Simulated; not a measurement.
**C₆H₁₅FO₃Zr: one molecule under many settings**

Aim: run C₆H₁₅FO₃Zr under a spread of inputs, and see what each costs and gives.

The runs use an electronic-structure code, Gaussian basis; the settings change from run to run.

### 1 The relaxed structure

An earlier PBE0-D4 in a triple-zeta def2 set relaxation fixed the geometry. Zr takes a core potential in def2 sets; no spin-orbit term is included.

SMILES `CC[O][Zr]([F])([O]CC)[O]CC`, 26 atoms, charge 0, spin multiplicity 1.

Atoms are counted from 1 here; the program's logs count them from 0.

Bond lengths: C1–C2 1.514 Å, C1–H12 1.093 Å, C1–H13 1.093 Å, C1–H14 1.093 Å, C2–O3 1.393 Å, C2–H15 1.098 Å, C2–H16 1.097 Å, O3–Zr4 1.920 Å, Zr4–F5 1.932 Å, Zr4–O6 1.919 Å, Zr4–O9 1.918 Å, O6–C7 1.393 Å, C7–C8 1.513 Å, C7–H17 1.097 Å, C7–H18 1.097 Å, C8–H19 1.093 Å, C8–H20 1.093 Å, C8–H21 1.092 Å and more. Angles: C2–C1–H12 110.6°, C2–C1–H13 110.6°, C2–C1–H14 110.6°, H12–C1–H13 108.3°, H12–C1–H14 108.4°, H13–C1–H14 108.3°, C1–C2–O3 111.6°, C1–C2–H15 110.1°, C1–C2–H16 110.1°, O3–C2–H15 109.1°, O3–C2–H16 108.9°, H15–C2–H16 107.0°, C2–O3–Zr4 165.5°, O3–Zr4–F5 109.7°, O3–Zr4–O6 109.6°, O3–Zr4–O9 108.7°, F5–Zr4–O6 109.8°, F5–Zr4–O9 109.6° and more.

### 2 PBEsol/def2-mTZVPP

Set apart from the defaults: atoms shaken by 0.15 Å, a grid of angular degree 11, D3(BJ) with three-body dispersion.

File in.yaml:

```yaml
crystal:
  periodic: [false, false, false]
  atoms:
    - {symbol: C, position_ang: [-0.299985, -3.170261, 0.990655]}
    - {symbol: C, position_ang: [-1.404097, -2.156666, 1.881891]}
    - {symbol: O, position_ang: [-1.271272, -0.833564, 1.626518]}
    - {symbol: Zr, position_ang: [-0.462450, 0.873516, 1.918527]}
    - {symbol: F, position_ang: [-0.464141, 2.163976, 3.204619]}
    - {symbol: O, position_ang: [-1.262814, 1.830655, 0.427100]}
    - {symbol: C, position_ang: [-2.073029, 2.066953, -0.742738]}
    - {symbol: C, position_ang: [-1.548073, 1.524092, -2.111843]}
    - {symbol: O, position_ang: [1.551135, 0.804620, 1.102141]}
    - {symbol: C, position_ang: [2.474748, 0.648478, 0.468786]}
    - {symbol: C, position_ang: [2.807666, 0.753377, -0.799410]}
    - {symbol: H, position_ang: [-0.510065, -4.028120, 0.908854]}
    - {symbol: H, position_ang: [0.140867, -2.688425, -0.125484]}
    - {symbol: H, position_ang: [1.077612, -3.027242, 1.453061]}
    - {symbol: H, position_ang: [-2.385039, -2.573797, 1.050189]}
    - {symbol: H, position_ang: [-1.584880, -2.517276, 2.749606]}
    - {symbol: H, position_ang: [-3.223663, 1.872237, -0.739458]}
    - {symbol: H, position_ang: [-2.219859, 3.317953, -0.974156]}
    - {symbol: H, position_ang: [-2.020935, 1.777935, -3.194607]}
    - {symbol: H, position_ang: [-1.995714, 0.261863, -1.820428]}
    - {symbol: H, position_ang: [-0.584008, 1.492110, -2.181452]}
    - {symbol: H, position_ang: [3.386050, 1.125316, 0.823570]}
    - {symbol: H, position_ang: [2.921234, -0.524962, 0.588227]}
    - {symbol: H, position_ang: [2.039411, -0.235561, -1.371720]}
    - {symbol: H, position_ang: [2.214550, 1.766632, -1.623894]}
    - {symbol: H, position_ang: [3.786523, 0.676174, -1.537510]}
basis:
  gaussian: {orbitals: def2-mTZVPP, final_grid: {core_spheres: 5, valence_spheres: 4, degree: 11}}
hamiltonian: {xc: {name: PBEsol}, dispersion: d3bjatm}
```

Command:

```bash
$ dft run in.yaml --threads 11 --pin off --events-out ev --progress --plain --max-ram 174080MiB --backend cuda --devices 0, --max-vram 75GiB
```

The program printed:

```text
Functional definition: PBEsol
  name "PBEsol"
  cite "Perdew et al., Phys. Rev. Lett. 100, 136406 (2008) doi:10.1103/PhysRevLett.100.136406"
  cite "Perdew, Burke & Ernzerhof, Phys. Rev. Lett. 77, 3865 (1996) doi:10.1103/PhysRevLett.77.3865"
  parent pbesol
  exchange = pbesol_x
  correlation = pbesol_c
2900 factors; their error is unknown
mean field evaluation 1: about -16483.0729 eV, gradient 1.5e2 eV
mean field evaluation 2: about -16031.7273 eV, gradient 4.4e2 eV
mean field evaluation 4: about -16520.5118 eV, gradient 6.4e1 eV
mean field evaluation 8: about -16527.2805 eV, gradient 1.9e0 eV
mean field evaluation 16: about -16527.2295 eV, gradient 8.0e-2 eV
mean field -16527.22948956 eV, -607.3644811829 hartree, gradient 1.9e-5 eV, S^2 0.000000; 0 other end points of the search recorded, 0 dependent functions left out
reference -16527.22955552 eV, -607.3644836068 hartree; 48, 48 occupied and 270, 270 virtual orbitals, 2900 factors
Total energy: -16527.52317346 eV, -607.3752738673 hartree
```

It took 2 s on 1 × H100 with 11 threads of AMD EPYC 7R13, shared host.

### 3 HF/cc-pVTZ-DK

Set apart from the defaults: multiplicity 3, restricted open-shell orbitals, atoms shaken by 0.03 Å, a point charge of 0.50 e beside it, the search for lower states set to light.

File in.yaml:

```yaml
crystal:
  periodic: [false, false, false]
  atoms:
    - {symbol: C, position_ang: [-0.175314, -3.102984, 0.936700]}
    - {symbol: C, position_ang: [-1.315695, -2.414621, 1.628346]}
    - {symbol: O, position_ang: [-1.059108, -0.979864, 1.715282]}
    - {symbol: Zr, position_ang: [-0.363001, 0.774717, 1.549933]}
    - {symbol: F, position_ang: [-0.424394, 1.728692, 3.244480]}
    - {symbol: O, position_ang: [-1.340823, 1.683985, 0.220398]}
    - {symbol: C, position_ang: [-1.982687, 2.149328, -0.985156]}
    - {symbol: C, position_ang: [-1.558777, 1.379478, -2.229058]}
    - {symbol: O, position_ang: [1.477953, 0.649566, 1.011170]}
    - {symbol: C, position_ang: [2.740244, 0.458506, 0.349849]}
    - {symbol: C, position_ang: [2.607603, 0.737711, -1.125951]}
    - {symbol: H, position_ang: [-0.440742, -4.117138, 0.847937]}
    - {symbol: H, position_ang: [-0.103397, -2.680193, -0.093200]}
    - {symbol: H, position_ang: [0.729137, -2.996968, 1.455368]}
    - {symbol: H, position_ang: [-2.346332, -2.483956, 1.125852]}
    - {symbol: H, position_ang: [-1.474351, -2.761996, 2.643651]}
    - {symbol: H, position_ang: [-3.108807, 2.061782, -0.874799]}
    - {symbol: H, position_ang: [-1.832307, 3.210229, -1.038696]}
    - {symbol: H, position_ang: [-2.013190, 1.808410, -3.076196]}
    - {symbol: H, position_ang: [-1.804277, 0.365186, -2.050992]}
    - {symbol: H, position_ang: [-0.509598, 1.540775, -2.311132]}
    - {symbol: H, position_ang: [3.437508, 1.161419, 0.810135]}
    - {symbol: H, position_ang: [3.074299, -0.551832, 0.496853]}
    - {symbol: H, position_ang: [1.891225, 0.081609, -1.568324]}
    - {symbol: H, position_ang: [2.245982, 1.784362, -1.277335]}
    - {symbol: H, position_ang: [3.588668, 0.627784, -1.554699]}
basis:
  gaussian: {orbitals: cc-pVTZ-DK, point_charges: [{charge: 0.50, position_ang: [6.641, -0.760, -0.364]}]}
magnetization: {spin_polarized: false, initial_magnetization: 2}
hamiltonian: {xc: {name: HF}}
scf: {lower_state_search: light}
```

Launched as before.

The program printed:

```text
Functional definition: HF
  name "HF"
  cite "Fock, Z. Phys. 61, 126 (1930) doi:10.1007/BF01340294"
  parent pbe
  exchange = exact_x
  correlation = 0
3883 factors; their error is unknown
mean field evaluation 1: about -113095.2550 eV, gradient 7.3e1 eV
mean field evaluation 2: about -113097.8467 eV, gradient 7.1e1 eV
mean field evaluation 4: about -113107.6953 eV, gradient 1.0e1 eV
mean field evaluation 8: about -113109.6216 eV, gradient 3.0e0 eV
mean field evaluation 16: about -113109.6987 eV, gradient 1.5e-1 eV
mean field evaluation 32: about -113110.8036 eV, gradient 6.9e-5 eV
mean field evaluation 64: about -113110.0649 eV, gradient 1.7e1 eV
mean field evaluation 96: about -113110.7334 eV, gradient 5.8e-1 eV
mean field evaluation 128: about -113110.7167 eV, gradient 6.3e-1 eV
mean field evaluation 160: about -113110.7991 eV, gradient 6.7e-2 eV
mean field evaluation 192: about -113110.1668 eV, gradient 6.9e0 eV
mean field evaluation 224: about -113104.7985 eV, gradient 4.6e1 eV
mean field evaluation 256: about -113110.8221 eV, gradient 1.6e0 eV
mean field evaluation 288: about -113108.6439 eV, gradient 5.8e0 eV
mean field evaluation 320: about -113107.8860 eV, gradient 4.4e0 eV
mean field evaluation 352: about -113110.2968 eV, gradient 6.5e0 eV
mean field evaluation 384: about -113110.4227 eV, gradient 2.8e0 eV
mean field evaluation 416: about -113110.9105 eV, gradient 6.3e-1 eV
mean field evaluation 448: about -113110.8624 eV, gradient 1.1e-1 eV
mean field evaluation 480: about -113110.5011 eV, gradient 3.0e0 eV
mean field evaluation 512: about -113107.5028 eV, gradient 1.9e1 eV
mean field evaluation 544: about -113109.2545 eV, gradient 8.3e0 eV
mean field evaluation 576: about -113109.4989 eV, gradient 8.5e0 eV
mean field evaluation 608: about -113110.0563 eV, gradient 4.1e0 eV
mean field evaluation 640: about -113102.1559 eV, gradient 5.4e1 eV
mean field evaluation 672: about -113110.7883 eV, gradient 2.2e0 eV
mean field evaluation 704: about -113110.9069 eV, gradient 2.6e-2 eV
mean field evaluation 736: about -113110.9068 eV, gradient 1.5e-1 eV
mean field evaluation 768: about -113110.8655 eV, gradient 8.4e-1 eV
mean field evaluation 800: about -113110.8410 eV, gradient 1.5e0 eV
mean field evaluation 832: about -113106.1985 eV, gradient 4.4e1 eV
mean field evaluation 864: about -113109.7245 eV, gradient 4.4e0 eV
mean field evaluation 896: about -113106.0676 eV, gradient 4.4e1 eV
mean field evaluation 928: about -113110.6880 eV, gradient 1.8e0 eV
mean field evaluation 960: about -113109.7770 eV, gradient 3.4e0 eV
mean field evaluation 992: about -113109.0854 eV, gradient 9.2e0 eV
mean field evaluation 1024: about -113110.8881 eV, gradient 1.0e0 eV
mean field evaluation 1056: about -113110.9097 eV, gradient 9.1e-1 eV
mean field evaluation 1088: about -113110.9426 eV, gradient 3.1e-1 eV
mean field evaluation 1120: about -113110.9635 eV, gradient 6.0e-2 eV
mean field evaluation 1152: about -113110.8251 eV, gradient 1.1e0 eV
mean field evaluation 1184: about -113110.9027 eV, gradient 4.2e-1 eV
mean field evaluation 1216: about -113110.7509 eV, gradient 1.4e0 eV
mean field evaluation 1248: about -113109.4074 eV, gradient 6.2e0 eV
mean field evaluation 1280: about -113109.0103 eV, gradient 1.2e1 eV
mean field evaluation 1312: about -113110.7792 eV, gradient 1.4e-1 eV
mean field evaluation 1344: about -113108.4189 eV, gradient 1.1e1 eV
mean field evaluation 1376: about -113095.2561 eV, gradient 7.3e1 eV
mean field evaluation 1408: about -113110.7971 eV, gradient 7.0e-2 eV
mean field -113110.96607511 eV, -4156.7513338940 hartree, gradient 2.3e-6 eV, S^2 2.000000; 6 other end points of the search recorded, 0 dependent functions left out
reference -113110.96607511 eV, -4156.7513338940 hartree; 63, 61 occupied and 524, 526 virtual orbitals, 3883 factors
Total energy: -113110.96607511 eV, -4156.7513338940 hartree
Relativity: scalar
```

Run time: 64 s. Hardware: 1 × H100 with 11 threads of AMD EPYC 7R13, shared host.

### 4 B97/def2-TZVPP

Options: multiplicity 3, high accuracy.

File in.yaml:

```yaml
crystal:
  periodic: [false, false, false]
  atoms:
    - {symbol: C, position_ang: [-0.232932, -3.112053, 0.936698]}
    - {symbol: C, position_ang: [-1.336061, -2.368509, 1.658823]}
    - {symbol: O, position_ang: [-1.060894, -1.006050, 1.751929]}
    - {symbol: Zr, position_ang: [-0.348161, 0.764558, 1.543471]}
    - {symbol: F, position_ang: [-0.466408, 1.716883, 3.220387]}
    - {symbol: O, position_ang: [-1.338488, 1.701461, 0.192588]}
    - {symbol: C, position_ang: [-1.989652, 2.167487, -0.947533]}
    - {symbol: C, position_ang: [-1.560912, 1.408169, -2.184398]}
    - {symbol: O, position_ang: [1.488126, 0.628450, 1.007538]}
    - {symbol: C, position_ang: [2.714459, 0.478334, 0.363926]}
    - {symbol: C, position_ang: [2.603518, 0.756085, -1.119446]}
    - {symbol: H, position_ang: [-0.461760, -4.179325, 0.880187]}
    - {symbol: H, position_ang: [-0.114770, -2.732482, -0.081397]}
    - {symbol: H, position_ang: [0.718193, -2.990996, 1.460498]}
    - {symbol: H, position_ang: [-2.289930, -2.506503, 1.133690]}
    - {symbol: H, position_ang: [-1.464032, -2.774336, 2.670044]}
    - {symbol: H, position_ang: [-3.073366, 2.072525, -0.804392]}
    - {symbol: H, position_ang: [-1.773734, 3.236409, -1.068616]}
    - {symbol: H, position_ang: [-2.079852, 1.788621, -3.067936]}
    - {symbol: H, position_ang: [-1.792935, 0.345145, -2.082157]}
    - {symbol: H, position_ang: [-0.485523, 1.512426, -2.346174]}
    - {symbol: H, position_ang: [3.441148, 1.160856, 0.821693]}
    - {symbol: H, position_ang: [3.082498, -0.542441, 0.529121]}
    - {symbol: H, position_ang: [1.900045, 0.064177, -1.589175]}
    - {symbol: H, position_ang: [2.251841, 1.775656, -1.293826]}
    - {symbol: H, position_ang: [3.575483, 0.639557, -1.605545]}
basis:
  gaussian: {orbitals: def2-TZVPP}
magnetization: {spin_polarized: true, initial_magnetization: 2}
hamiltonian: {xc: {name: B97}}
accuracy: high
```

Same command.

The program printed:

```text
Functional definition: B97
  name "B97"
  cite "Becke, J. Chem. Phys. 107, 8554 (1997) doi:10.1063/1.475007"
  parameter cx = 0.1943
  parameter cx0 = 0.8094
  parameter cx1 = 0.5073
  parameter cx2 = 0.7481
  parameter css0 = 0.1737
  parameter css1 = 2.3487
  parameter css2 = -2.4868
  parameter cos0 = 0.9454
  parameter cos1 = 0.7471
  parameter cos2 = -4.5961
  exchange = spin_sum(e_x_unif_s*poly(b97_u_x, cx0, cx1, cx2)) + cx*exact_x
  correlation = spin_sum(e_c_pw_same_spin*poly(b97_u_same, css0, css1, css2))
      + integral(e_c_pw_opposite_spin*poly(b97_u_opposite, cos0, cos1, cos2))
10582 factors; integrals over basis functions are off by at most 3.6e-7 eV
mean field evaluation 1: about -16581.6152 eV, gradient 8.0e1 eV
mean field evaluation 2: about -16532.0130 eV, gradient 1.4e2 eV
mean field evaluation 4: about -16603.6526 eV, gradient 2.8e1 eV
mean field evaluation 8: about -16607.2608 eV, gradient 1.2e0 eV
mean field evaluation 16: about -16607.5575 eV, gradient 2.8e-1 eV
mean field evaluation 32: about -16607.5661 eV, gradient 1.7e-2 eV
mean field evaluation 64: about -16607.6221 eV, gradient 2.4e-4 eV
mean field evaluation 96: about -16607.3229 eV, gradient 2.1e0 eV
mean field evaluation 128: about -16606.9703 eV, gradient 7.3e0 eV
mean field evaluation 160: about -16607.4504 eV, gradient 1.1e0 eV
mean field -16607.62212165 eV, -610.3188559200 hartree, gradient 3.0e-8 eV, S^2 2.008142; 20 other end points of the search recorded, 0 dependent functions left out
reference -16607.62213026 eV, -610.3188562364 hartree; 49, 47 occupied and 527, 529 virtual orbitals, 10582 factors
Total energy: -16607.62213026 eV, -610.3188562364 hartree
```

Wall time 55 s (1 × H100 with 11 threads of AMD EPYC 7R13, shared host); peak host memory 3.8 GiB.

⟨S²⟩ 2.008.

### 5 SVWN5/def2-TZVP

Set apart from the defaults: unrestricted orbitals.

Changes to in.yaml since step 4:

```diff
@@ -30,5 +30,4 @@
 basis:
-  gaussian: {orbitals: def2-TZVPP}
-magnetization: {spin_polarized: true, initial_magnetization: 2}
-hamiltonian: {xc: {name: B97}}
-accuracy: high
+  gaussian: {orbitals: def2-TZVP}
+magnetization: {spin_polarized: true, initial_magnetization: 0}
+hamiltonian: {xc: {name: SVWN5}}
```

Same command.

The program printed:

```text
Functional definition: SVWN5
  name "SVWN5"
  cite "Dirac, Proc. Camb. Phil. Soc. 26, 376 (1930) doi:10.1017/S0305004100016108"
  cite "Slater, Phys. Rev. 81, 385 (1951) doi:10.1103/PhysRev.81.385"
  cite "Vosko, Wilk & Nusair, Can. J. Phys. 58, 1200 (1980) doi:10.1139/p80-159"
  exchange = slater_x
  correlation = vwn5_c
2670 factors; their error is unknown
mean field evaluation 1: about -16452.9610 eV, gradient 1.0e2 eV
mean field evaluation 2: about -16144.3694 eV, gradient 2.8e2 eV
mean field evaluation 4: about -16491.5688 eV, gradient 3.4e1 eV
mean field evaluation 8: about -16494.9042 eV, gradient 5.0e-1 eV
mean field evaluation 16: about -16494.8314 eV, gradient 1.4e-2 eV
mean field -16494.83139839 eV, -606.1738732927 hartree, gradient 8.6e-6 eV, S^2 0.000000; 0 other end points of the search recorded, 0 dependent functions left out
reference -16494.83148320 eV, -606.1738764091 hartree; 48, 48 occupied and 392, 392 virtual orbitals, 2670 factors
Total energy: -16494.83148320 eV, -606.1738764091 hartree
```

It took 2.7 s on 1 × H100 with 11 threads of AMD EPYC 7R13, shared host.

⟨S²⟩ 0.000.

### 6 wB97M-V/def2-mTZVPP

Options: multiplicity 3, coordinates scaled by 1.12, high accuracy.

File in.yaml:

```yaml
crystal:
  periodic: [false, false, false]
  atoms:
    - {symbol: C, position_ang: [-0.260884, -3.485499, 1.049102]}
    - {symbol: C, position_ang: [-1.496388, -2.652730, 1.857882]}
    - {symbol: O, position_ang: [-1.188201, -1.126777, 1.962160]}
    - {symbol: Zr, position_ang: [-0.389941, 0.856305, 1.728688]}
    - {symbol: F, position_ang: [-0.522378, 1.922909, 3.606833]}
    - {symbol: O, position_ang: [-1.499107, 1.905636, 0.215698]}
    - {symbol: C, position_ang: [-2.228411, 2.427585, -1.061237]}
    - {symbol: C, position_ang: [-1.748221, 1.577150, -2.446525]}
    - {symbol: O, position_ang: [1.666701, 0.703864, 1.128443]}
    - {symbol: C, position_ang: [3.040195, 0.535734, 0.407597]}
    - {symbol: C, position_ang: [2.915940, 0.846816, -1.253780]}
    - {symbol: H, position_ang: [-0.517171, -4.680844, 0.985810]}
    - {symbol: H, position_ang: [-0.128542, -3.060380, -0.091164]}
    - {symbol: H, position_ang: [0.804376, -3.349916, 1.635758]}
    - {symbol: H, position_ang: [-2.564722, -2.807283, 1.269733]}
    - {symbol: H, position_ang: [-1.639715, -3.107256, 2.990449]}
    - {symbol: H, position_ang: [-3.442170, 2.321228, -0.900920]}
    - {symbol: H, position_ang: [-1.986582, 3.624778, -1.196850]}
    - {symbol: H, position_ang: [-2.329434, 2.003255, -3.436089]}
    - {symbol: H, position_ang: [-2.008088, 0.386563, -2.332015]}
    - {symbol: H, position_ang: [-0.543786, 1.693917, -2.627715]}
    - {symbol: H, position_ang: [3.854086, 1.300159, 0.920296]}
    - {symbol: H, position_ang: [3.452397, -0.607534, 0.592616]}
    - {symbol: H, position_ang: [2.128051, 0.071878, -1.779876]}
    - {symbol: H, position_ang: [2.522062, 1.988734, -1.449085]}
    - {symbol: H, position_ang: [4.004541, 0.716303, -1.798210]}
basis:
  gaussian: {orbitals: def2-mTZVPP}
magnetization: {spin_polarized: true, initial_magnetization: 2}
hamiltonian: {xc: {name: wB97M-V}}
accuracy: high
```

Same command.

The program printed:

```text
Functional definition: wB97M-V
  name "wB97M-V"
  cite "Mardirossian & Head-Gordon, J. Chem. Phys. 144, 214110 (2016) doi:10.1063/1.4952647"
  cite "Becke, J. Chem. Phys. 107, 8554 (1997) doi:10.1063/1.475007"
  cite "Vydrov & Van Voorhis, J. Chem. Phys. 133, 244103 (2010) doi:10.1063/1.3521275"
  # Of w^i u^j: cxij and so on, Table III.
  parameter omega = 0.3/bohr
  parameter cx = 0.15
  parameter cx01 = 1.007
  parameter cx10 = 0.259
  parameter css00 = 0.443
  parameter css04 = -1.437
  parameter css10 = -4.535
  parameter css20 = -3.390
  parameter css43 = 4.278
  parameter cos00 = 1.000
  parameter cos10 = 1.358
  parameter cos20 = 2.924
  parameter cos21 = -8.812
  parameter cos60 = -1.390
  parameter cos61 = 9.142
  parameter b = 6.0
  parameter c = 0.01
  gx(w, u) = 1 - cx + cx01*u + cx10*w
  gss(w, u) = css00 + css04*u^4 + css10*w + css20*w^2 + css43*w^4*u^3
  gos(w, u) = cos00 + cos10*w + (cos20 + cos21*u)*w^2 + (cos60 + cos61*u)*w^6
  exchange = spin_sum(e_x_unif_sr(omega)*gx(b97_w, b97_u_x)) + cx*exact_x_sr(omega) + exact_x_lr(omega)
  correlation = spin_sum(e_c_pw_mod_same_spin*gss(b97_w, b97_u_same))
      + integral(e_c_pw_mod_opposite_spin*gos(b97_w_opposite, b97_u_opposite)) + vv10(b, c)
7182 factors; integrals over basis functions are off by at most 1.4e-7 eV
1053 factors; integrals over basis functions are off by at most 2.3e-9 eV
mean field evaluation 1: about -16576.1368 eV, gradient 6.7e1 eV
mean field evaluation 2: about -16538.8318 eV, gradient 1.3e2 eV
mean field evaluation 4: about -16594.2229 eV, gradient 1.2e1 eV
mean field evaluation 8: about -16595.3114 eV, gradient 1.8e0 eV
mean field evaluation 16: about -16596.9852 eV, gradient 2.1e-1 eV
mean field evaluation 32: about -16596.9637 eV, gradient 3.0e-1 eV
mean field evaluation 64: about -16597.0063 eV, gradient 5.7e-2 eV
mean field evaluation 96: about -16596.9389 eV, gradient 5.8e-1 eV
mean field -16597.00654620 eV, -609.9287407179 hartree, gradient 2.4e-8 eV, S^2 2.009890; 12 other end points of the search recorded, 0 dependent functions left out
reference -16597.00655661 eV, -609.9287411003 hartree; 49, 47 occupied and 269, 271 virtual orbitals, 7182 factors
Total energy: -16597.00655661 eV, -609.9287411003 hartree
```

Run time: 80 s. Hardware: 1 × H100 with 11 threads of AMD EPYC 7R13, shared host; peak host memory 3.5 GiB.

⟨S²⟩ 2.010.

[end of part 1 of 2]
